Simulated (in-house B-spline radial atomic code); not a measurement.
**Db²⁷⁺: excited configurations**

Aim: the energies of several excited configurations of Db²⁷⁺ above a reference configuration, each from its own self-consistent run.

The numbers are computed with in-house B-spline radial atomic code version 1 (Dirac-Hartree-Fock, average of configuration, Fermi nucleus, basis-set limit), except any that are marked as measured or tabulated.

**1. The system**

- element: dubnium (Z = 105)
- charge: +27
- electrons: 78
- configuration: [Xe] 4f14 5d10
- Hamiltonian: Dirac-Coulomb
- nucleus: Fermi, rms radius 5.960 fm

Outer shells as boxes (Hund's rule):

[Xe] 4f14 5d10
```
[Xe] core
4f [↑↓][↑↓][↑↓][↑↓][↑↓][↑↓][↑↓]
5d [↑↓][↑↓][↑↓][↑↓][↑↓]
```

Input settings:

```ini
Z = 105
electrons = 78.0
configuration = [Xe] 4f14 5d10
hamiltonian = dirac
method = hf
spin_polarised = False
nucleus = fermi
rms_radius = 5.959947587995139
mass_number = 268
atomic_mass = 268.125669
speed_of_light = 137.035999084
```

This reference run was done before. Its total energy is -39424.162481 hartree, and its levels are (the highest eight at most):

| orbital | occupation | energy (eV) | <r> (bohr) |
| --- | --- | --- | --- |
| 4d5/2 | 6 | -1938.65 | 0.2942 |
| 4f5/2 | 6 | -1487.00 | 0.2747 |
| 4f7/2 | 8 | -1461.70 | 0.2798 |
| 5s1/2 | 2 | -1267.61 | 0.5058 |
| 5p1/2 | 2 | -1168.52 | 0.5146 |
| 5p3/2 | 4 | -1017.43 | 0.5793 |
| 5d3/2 | 4 | -863.40 | 0.6041 |
| 5d5/2 | 6 | -838.77 | 0.6228 |

**2. Run with [Kr] 4d10 4f14 5s2 5p5 5d10 7d1**

Changes to the settings of step 1:

```diff
@@ -2,3 +2,3 @@
 electrons = 78.0
-configuration = [Xe] 4f14 5d10
+configuration = [Kr] 4d10 4f14 5s2 5p5 5d10 7d1
 hamiltonian = dirac
```

Results of the run (chosen fields of its result record, rounded):

```text
{
  "status": "converged",
  "scf [iteration, energy, orbital gradient]": [
    [1, -39287.7597435, 4.57],
    [2, -39382.3822142, 1.88],
    [3, -39395.6522368, 0.568],
    [4, -39396.9428481, 0.177],
    [5, -39397.0600458, 0.0661],
    [6, -39397.0805344, 0.00274],
    [7, -39397.080552, 0.00024],
    [8, -39397.0805521, 5.18e-06],
    [9, -39397.0805521, 7.76e-08]
  ],
  "energy [hartree]": {"total": -39397.0805521, "kinetic": 52731.1856549, "nuclear": -103688.148695, "coulomb": 12124.2797857, "exact_exchange": -564.397297254},
  "breit [hartree]": {"gaunt": 68.71576, "retardation": -7.08195, "frequency_dependence": -1.898639},
  "qed [hartree]": {"self_energy": 62.07345, "uehling": -19.46219, "wichmann_kroll": 1.178437},
  "recoil [hartree]": 0.04225379,
  "total_with_corrections [hartree]": -39293.5134329,
  "orbitals [hartree, bohr; first row names the columns]": [
    ["name", "occ", "eps", "<r>"],
    ["1s1/2", 2.0, -5982.6886, 0.01106],
    ["2s1/2", 2.0, -1209.0678, 0.04546],
    ["2p1/2", 2.0, -1172.0797, 0.035982],
    ["2p3/2", 4.0, -893.6178, 0.048121],
    ["3s1/2", 2.0, -341.81009, 0.11936],
    ["3p1/2", 2.0, -324.67784, 0.11117],
    ["3p3/2", 4.0, -257.75783, 0.1327],
    ["3d3/2", 4.0, -231.56495, 0.11367],
    ["3d5/2", 6.0, -219.33055, 0.11973],
    ["4s1/2", 2.0, -115.14917, 0.25609],
    ["4p1/2", 2.0, -107.03453, 0.2526],
    ["4p3/2", 4.0, -88.107069, 0.2914],
    ["4d3/2", 4.0, -75.507208, 0.28312],
    ["4d5/2", 6.0, -72.225404, 0.29391],
    ["4f5/2", 6.0, -55.639013, 0.2743],
    ["4f7/2", 8.0, -54.707691, 0.27934],
    ["5s1/2", 2.0, -47.276262, 0.50386],
    ["5p1/2", 1.6667, -43.72766, 0.51229],
    ["5p3/2", 3.3333, -38.126358, 0.57594],
    ["5d3/2", 4.0, -32.404047, 0.60033],
    ["5d5/2", 6.0, -31.48127, 0.61854],
    ["7d3/2", 0.4, -12.222929, 1.6387],
    ["7d5/2", 0.6, -12.032061, 1.6658]
  ],
  "sum_r [bohr^k]": {"-1": 987.9707, "1": 23.05075, "2": 12.752},
  "energy_minus_base [hartree]": 27.0819289,
  "energy_minus_base_with_corrections [hartree]": 27.0202791
}
```

Run time: 2 s. Hardware: 1 thread, shared host.

energy_minus_base is the energy less that of the reference run.

Radial density 4πr²n(r) and radial functions P(r) = rR(r):

| r (bohr) | 4πr²n | 5p3/2 | 7d5/2 |
| --- | --- | --- | --- |
| 0.00138 | 68.81 | 0.0101 | 0.0000 |
| 0.00214 | 103.8 | 0.0218 | 0.0001 |
| 0.00332 | 143.2 | 0.0461 | 0.0005 |
| 0.00515 | 173.1 | 0.0937 | 0.0016 |
| 0.00799 | 175.8 | 0.1799 | 0.0051 |
| 0.0124 | 156.0 | 0.3140 | 0.0156 |
| 0.0192 | 161.9 | 0.4644 | 0.0439 |
| 0.0299 | 205.1 | 0.4984 | 0.1096 |
| 0.0463 | 190.9 | 0.1832 | 0.2185 |
| 0.0719 | 182.5 | -0.4693 | 0.2968 |
| 0.112 | 199.7 | -0.6092 | 0.1304 |
| 0.173 | 136.8 | 0.4647 | -0.2910 |
| 0.269 | 149.2 | 0.8367 | -0.2640 |
| 0.417 | 60.20 | -0.9408 | 0.4535 |
| 0.648 | 37.35 | -1.4930 | 0.0569 |
| 1.00 | 4.033 | -0.4021 | -0.6551 |
| 1.56 | 0.7841 | -0.0153 | 0.8589 |
| 2.42 | 0.2309 | 0.0000 | 0.4934 |
| 3.76 | 0.0001685 | 0.0000 | 0.0138 |
| 5.83 | 3.437e-10 | 0.0000 | 0.0000 |

On the record's full grid the radial density has clear maxima near r = 0.0064, 0.037, 0.090, 0.22, 1.9 bohr.

X-ray form factor of the spherical density:

| sinθ/λ (1/Å) | f (electrons) |
| --- | --- |
| 0 | 78.000 |
| 0.1 | 77.085 |
| 0.2 | 74.604 |
| 0.3 | 71.101 |
| 0.4 | 67.010 |
| 0.6 | 57.921 |
| 0.8 | 49.040 |
| 1 | 41.782 |
| 1.4 | 31.771 |
| 1.8 | 24.903 |
| 2.5 | 17.109 |
| 4 | 11.084 |
| 6 | 6.487 |

**3. [Xe] 4f13 5d10 8p1**

Changes to the settings of step 2:

```diff
@@ -2,3 +2,3 @@
 electrons = 78.0
-configuration = [Kr] 4d10 4f14 5s2 5p5 5d10 7d1
+configuration = [Xe] 4f13 5d10 8p1
 hamiltonian = dirac
```

Result record:

```text
{
  "status": "converged",
  "scf [iteration, energy, orbital gradient]": [
    [1, -39266.6126578, 3.9],
    [2, -39366.3057614, 1.51],
    [3, -39378.7206224, 0.511],
    [4, -39380.0032111, 0.175],
    [5, -39380.1313643, 0.0532],
    [6, -39380.1509383, 0.00263],
    [7, -39380.1509551, 0.000227],
    [8, -39380.1509552, 5.73e-06],
    [9, -39380.1509552, 1.59e-07]
  ],
  "energy [hartree]": {"total": -39380.1509552, "kinetic": 52727.7871708, "nuclear": -103596.217221, "coulomb": 12050.6886333, "exact_exchange": -562.409538195},
  "breit [hartree]": {"gaunt": 68.78022, "retardation": -7.092904, "frequency_dependence": -1.904252},
  "qed [hartree]": {"self_energy": 62.09774, "uehling": -19.46649, "wichmann_kroll": 1.178741},
  "recoil [hartree]": 0.04224794,
  "total_with_corrections [hartree]": -39276.51566,
  "orbitals [hartree, bohr; first row names the columns]": [
    ["name", "occ", "eps", "<r>"],
    ["1s1/2", 2.0, -5983.6463, 0.01106],
    ["2s1/2", 2.0, -1210.2369, 0.045464],
    ["2p1/2", 2.0, -1173.2089, 0.035985],
    ["2p3/2", 4.0, -894.80534, 0.048125],
    ["3s1/2", 2.0, -343.13559, 0.11935],
    ["3p1/2", 2.0, -325.99786, 0.11116],
    ["3p3/2", 4.0, -259.06883, 0.13266],
    ["3d3/2", 4.0, -232.85961, 0.11364],
    ["3d5/2", 6.0, -220.62798, 0.11969],
    ["4s1/2", 2.0, -116.18357, 0.25554],
    ["4p1/2", 2.0, -108.07191, 0.25179],
    ["4p3/2", 4.0, -89.023956, 0.29015],
    ["4d3/2", 4.0, -76.405476, 0.28209],
    ["4d5/2", 6.0, -73.093096, 0.29275],
    ["5s1/2", 2.0, -47.872843, 0.50164],
    ["5p1/2", 2.0, -44.209698, 0.50983],
    ["5p3/2", 4.0, -38.517618, 0.5732],
    ["4f5/2", 5.5714, -56.649454, 0.27253],
    ["4f7/2", 7.4286, -55.70538, 0.27746],
    ["5d3/2", 4.0, -32.810305, 0.59607],
    ["5d5/2", 6.0, -31.873738, 0.61431],
    ["8p1/2", 0.33333, -10.188631, 2.0454],
    ["8p3/2", 0.66667, -9.5781336, 2.1767]
  ],
  "sum_r [bohr^k]": {"-1": 987.0952, "1": 23.70032, "2": 14.90433},
  "energy_minus_base [hartree]": 44.0115258,
  "energy_minus_base_with_corrections [hartree]": 44.018052
}
```

Run time: 1.9 s. Hardware: 1 thread, shared host.

**4. [Kr] 4d9 4f14 5s2 5p6 5d10 8f1**

Changes to the settings of step 3:

```diff
@@ -2,3 +2,3 @@
 electrons = 78.0
-configuration = [Xe] 4f13 5d10 8p1
+configuration = [Kr] 4d9 4f14 5s2 5p6 5d10 8f1
 hamiltonian = dirac
```

Result record:

```text
{
  "status": "converged",
  "scf [iteration, energy, orbital gradient]": [
    [1, -39243.5414767, 4.7],
    [2, -39345.0318231, 2.02],
    [3, -39358.1261407, 0.588],
    [4, -39359.4579535, 0.18],
    [5, -39359.5861537, 0.0747],
    [6, -39359.6069753, 0.00286],
    [7, -39359.6069867, 0.000181],
    [8, -39359.6069867, 8.56e-06],
    [9, -39359.6069867, 2.53e-07]
  ],
  "energy [hartree]": {"total": -39359.6069867, "kinetic": 52702.3174127, "nuclear": -103545.803471, "coulomb": 12045.1263635, "exact_exchange": -561.247291778},
  "breit [hartree]": {"gaunt": 68.68238, "retardation": -7.077516, "frequency_dependence": -1.902895},
  "qed [hartree]": {"self_energy": 62.09362, "uehling": -19.4671, "wichmann_kroll": 1.178772},
  "recoil [hartree]": 0.04224092,
  "total_with_corrections [hartree]": -39256.0574981,
  "orbitals [hartree, bohr; first row names the columns]": [
    ["name", "occ", "eps", "<r>"],
    ["1s1/2", 2.0, -5984.129, 0.01106],
    ["2s1/2", 2.0, -1210.5843, 0.045459],
    ["2p1/2", 2.0, -1173.5972, 0.035981],
    ["2p3/2", 4.0, -895.12898, 0.048117],
    ["3s1/2", 2.0, -343.14737, 0.11932],
    ["3p1/2", 2.0, -326.03679, 0.11113],
    ["3p3/2", 4.0, -259.06943, 0.13263],
    ["3d3/2", 4.0, -232.90049, 0.11372],
    ["3d5/2", 6.0, -220.65256, 0.11979],
    ["4s1/2", 2.0, -116.12377, 0.2556],
    ["4p1/2", 2.0, -107.98625, 0.25185],
    ["4p3/2", 4.0, -88.960573, 0.29029],
    ["4d3/2", 3.6, -76.4627, 0.28352],
    ["4d5/2", 5.4, -73.157405, 0.29431],
    ["4f5/2", 6.0, -56.583335, 0.2728],
    ["4f7/2", 8.0, -55.642463, 0.27774],
    ["5s1/2", 2.0, -47.923839, 0.5018],
    ["5p1/2", 2.0, -44.261585, 0.51001],
    ["5p3/2", 4.0, -38.572321, 0.57335],
    ["5d3/2", 4.0, -32.86579, 0.59488],
    ["5d5/2", 6.0, -31.929545, 0.61298],
    ["8f5/2", 0.42857, -7.7289624, 2.5192],
    ["8f7/2", 0.57143, -7.6948196, 2.5311]
  ],
  "sum_r [bohr^k]": {"-1": 986.6151, "1": 24.08764, "2": 17.00926},
  "energy_minus_base [hartree]": 64.5554942,
  "energy_minus_base_with_corrections [hartree]": 64.476214
}
```

Wall time 1.9 s (1 thread, shared host).

**5. [Kr] 4d10 4f14 5s2 5p5 5d10 5f1**

Changes to the settings of step 4:

```diff
@@ -2,3 +2,3 @@
 electrons = 78.0
-configuration = [Kr] 4d9 4f14 5s2 5p6 5d10 8f1
+configuration = [Kr] 4d10 4f14 5s2 5p5 5d10 5f1
 hamiltonian = dirac
```

Result record:

```text
{
  "status": "converged",
  "scf [iteration, energy, orbital gradient]": [
    [1, -39302.3874864, 4.54],
    [2, -39394.1533019, 1.87],
    [3, -39407.921328, 0.555],
    [4, -39409.2433431, 0.167],
    [5, -39409.3598936, 0.0675],
    [6, -39409.3811011, 0.0027],
    [7, -39409.3811171, 0.000159],
    [8, -39409.3811172, 6.42e-06],
    [9, -39409.3811172, 1.61e-07]
  ],
  "energy [hartree]": {"total": -39409.3811172, "kinetic": 52742.2545342, "nuclear": -103770.022509, "coulomb": 12183.7075821, "exact_exchange": -565.320724577},
  "breit [hartree]": {"gaunt": 68.71033, "retardation": -7.081399, "frequency_dependence": -1.898224},
  "qed [hartree]": {"self_energy": 62.07071, "uehling": -19.46168, "wichmann_kroll": 1.178406},
  "recoil [hartree]": 0.04224335,
  "total_with_corrections [hartree]": -39305.8207368,
  "orbitals [hartree, bohr; first row names the columns]": [
    ["name", "occ", "eps", "<r>"],
    ["1s1/2", 2.0, -5981.902, 0.01106],
    ["2s1/2", 2.0, -1208.2558, 0.04546],
    ["2p1/2", 2.0, -1171.2746, 0.035982],
    ["2p3/2", 4.0, -892.80299, 0.04812],
    ["3s1/2", 2.0, -340.96994, 0.11936],
    ["3p1/2", 2.0, -323.83964, 0.11117],
    ["3p3/2", 4.0, -256.92185, 0.13271],
    ["3d3/2", 4.0, -230.72955, 0.11367],
    ["3d5/2", 6.0, -218.49454, 0.11974],
    ["4s1/2", 2.0, -114.35492, 0.25617],
    ["4p1/2", 2.0, -106.23954, 0.25268],
    ["4p3/2", 4.0, -87.328208, 0.29152],
    ["4d3/2", 4.0, -74.725268, 0.2833],
    ["4d5/2", 6.0, -71.447465, 0.29412],
    ["4f5/2", 6.0, -54.857507, 0.27456],
    ["4f7/2", 8.0, -53.92806, 0.27961],
    ["5s1/2", 2.0, -46.598338, 0.50505],
    ["5p1/2", 1.6667, -43.060117, 0.51373],
    ["5p3/2", 3.3333, -37.503214, 0.57809],
    ["5d3/2", 4.0, -31.812442, 0.60339],
    ["5d5/2", 6.0, -30.900925, 0.6219],
    ["5f5/2", 0.42857, -24.558692, 0.66641],
    ["5f7/2", 0.57143, -24.349179, 0.67458]
  ],
  "sum_r [bohr^k]": {"-1": 988.7504, "1": 22.11777, "2": 10.2742},
  "energy_minus_base [hartree]": 14.7813638,
  "energy_minus_base_with_corrections [hartree]": 14.7129752
}
```

Run time: 1.7 s. Hardware: 1 thread, shared host.

**6. Run with [Kr] 4d10 4f14 5s2 5p5 5d10 6p1**

Changes to the settings of step 5:

```diff
@@ -2,3 +2,3 @@
 electrons = 78.0
-configuration = [Kr] 4d10 4f14 5s2 5p5 5d10 5f1
+configuration = [Kr] 4d10 4f14 5s2 5p5 5d10 6p1
 hamiltonian = dirac
```

Result record:

```text
{
  "status": "converged",
  "scf [iteration, energy, orbital gradient]": [
    [1, -39297.5378623, 4.62],
    [2, -39391.8799627, 1.91],
    [3, -39404.8820402, 0.577],
    [4, -39406.1540363, 0.181],
    [5, -39406.2717077, 0.0678],
    [6, -39406.2916779, 0.00266],
    [7, -39406.2916949, 0.000218],
    [8, -39406.2916951, 5.4e-06],
    [9, -39406.2916951, 1.45e-07]
  ],
  "energy [hartree]": {"total": -39406.2916951, "kinetic": 52743.3267211, "nuclear": -103739.851153, "coulomb": 12154.9058996, "exact_exchange": -564.673163187},
  "breit [hartree]": {"gaunt": 68.73809, "retardation": -7.085101, "frequency_dependence": -1.899985},
  "qed [hartree]": {"self_energy": 62.07792, "uehling": -19.46291, "wichmann_kroll": 1.178494},
  "recoil [hartree]": 0.04225,
  "total_with_corrections [hartree]": -39302.7029352,
  "orbitals [hartree, bohr; first row names the columns]": [
    ["name", "occ", "eps", "<r>"],
    ["1s1/2", 2.0, -5982.2139, 0.01106],
    ["2s1/2", 2.0, -1208.6332, 0.045461],
    ["2p1/2", 2.0, -1171.6398, 0.035983],
    ["2p3/2", 4.0, -893.18624, 0.048121],
    ["3s1/2", 2.0, -341.39684, 0.11936],
    ["3p1/2", 2.0, -324.26487, 0.11117],
    ["3p3/2", 4.0, -257.34723, 0.1327],
    ["3d3/2", 4.0, -231.14921, 0.11367],
    ["3d5/2", 6.0, -218.91563, 0.11973],
    ["4s1/2", 2.0, -114.75438, 0.25611],
    ["4p1/2", 2.0, -106.64036, 0.25261],
    ["4p3/2", 4.0, -87.717515, 0.29142],
    ["4d3/2", 4.0, -75.111581, 0.28318],
    ["4d5/2", 6.0, -71.83095, 0.29398],
    ["4f5/2", 6.0, -55.242576, 0.27438],
    ["4f7/2", 8.0, -54.311657, 0.27943],
    ["5s1/2", 2.0, -46.921541, 0.50406],
    ["5p1/2", 1.6667, -43.37525, 0.5125],
    ["5p3/2", 3.3333, -37.784933, 0.5765],
    ["5d3/2", 4.0, -32.061096, 0.60157],
    ["5d5/2", 6.0, -31.140415, 0.61982],
    ["6p1/2", 0.33333, -22.699164, 0.91637],
    ["6p3/2", 0.66667, -20.638068, 1.0106]
  ],
  "sum_r [bohr^k]": {"-1": 988.4631, "1": 22.39233, "2": 10.78764},
  "energy_minus_base [hartree]": 17.8707859,
  "energy_minus_base_with_corrections [hartree]": 17.8307768
}
```

Wall time 1.7 s (1 thread, shared host).

**7. All configurations in order**

| net move | configuration | energy above the reference (eV) | with Breit, QED, recoil (eV) | largest <r> (bohr) |
| --- | --- | --- | --- | --- |
| 5p → 5f | [Kr] 4d10 4f14 5s2 5p5 5d10 5f1 | 402.22 | 400.36 | 0.675 |
| 5p → 6p | [Kr] 4d10 4f14 5s2 5p5 5d10 6p1 | 486.29 | 485.20 | 1.01 |
| 5p → 7d | [Kr] 4d10 4f14 5s2 5p5 5d10 7d1 | 736.94 | 735.26 | 1.67 |
| 4f → 8p | [Xe] 4f13 5d10 8p1 | 1197.61 | 1197.79 | 2.18 |
| 4d → 8f | [Kr] 4d9 4f14 5s2 5p6 5d10 8f1 | 1756.64 | 1754.49 | 2.53 |

Quantum defects of the promoted electron, δ = n − ζ/√(−2ε) with ζ = 28 and ε its orbital energy in hartree:

| promotion | δ |
| --- | --- |
| 5p → 6p | 1.713 |
| 5p → 7d | 1.310 |
| 4f → 8p | 1.670 |
| 4d → 8f | 0.869 |

What this shows: The lowest of them is 5p → 5f at 402.22 eV and the highest 4d → 8f at 1756.64 eV. 2 of them lie more than 2 % above the ionisation threshold that Koopmans' theorem gives (838.77 eV), where such states can decay by emitting an electron. Two partly filled shells share a symmetry and can mix in the average, which may lower the energy, for: 5p → 6p. These are averages over configurations, without correlation, not spectroscopic levels.
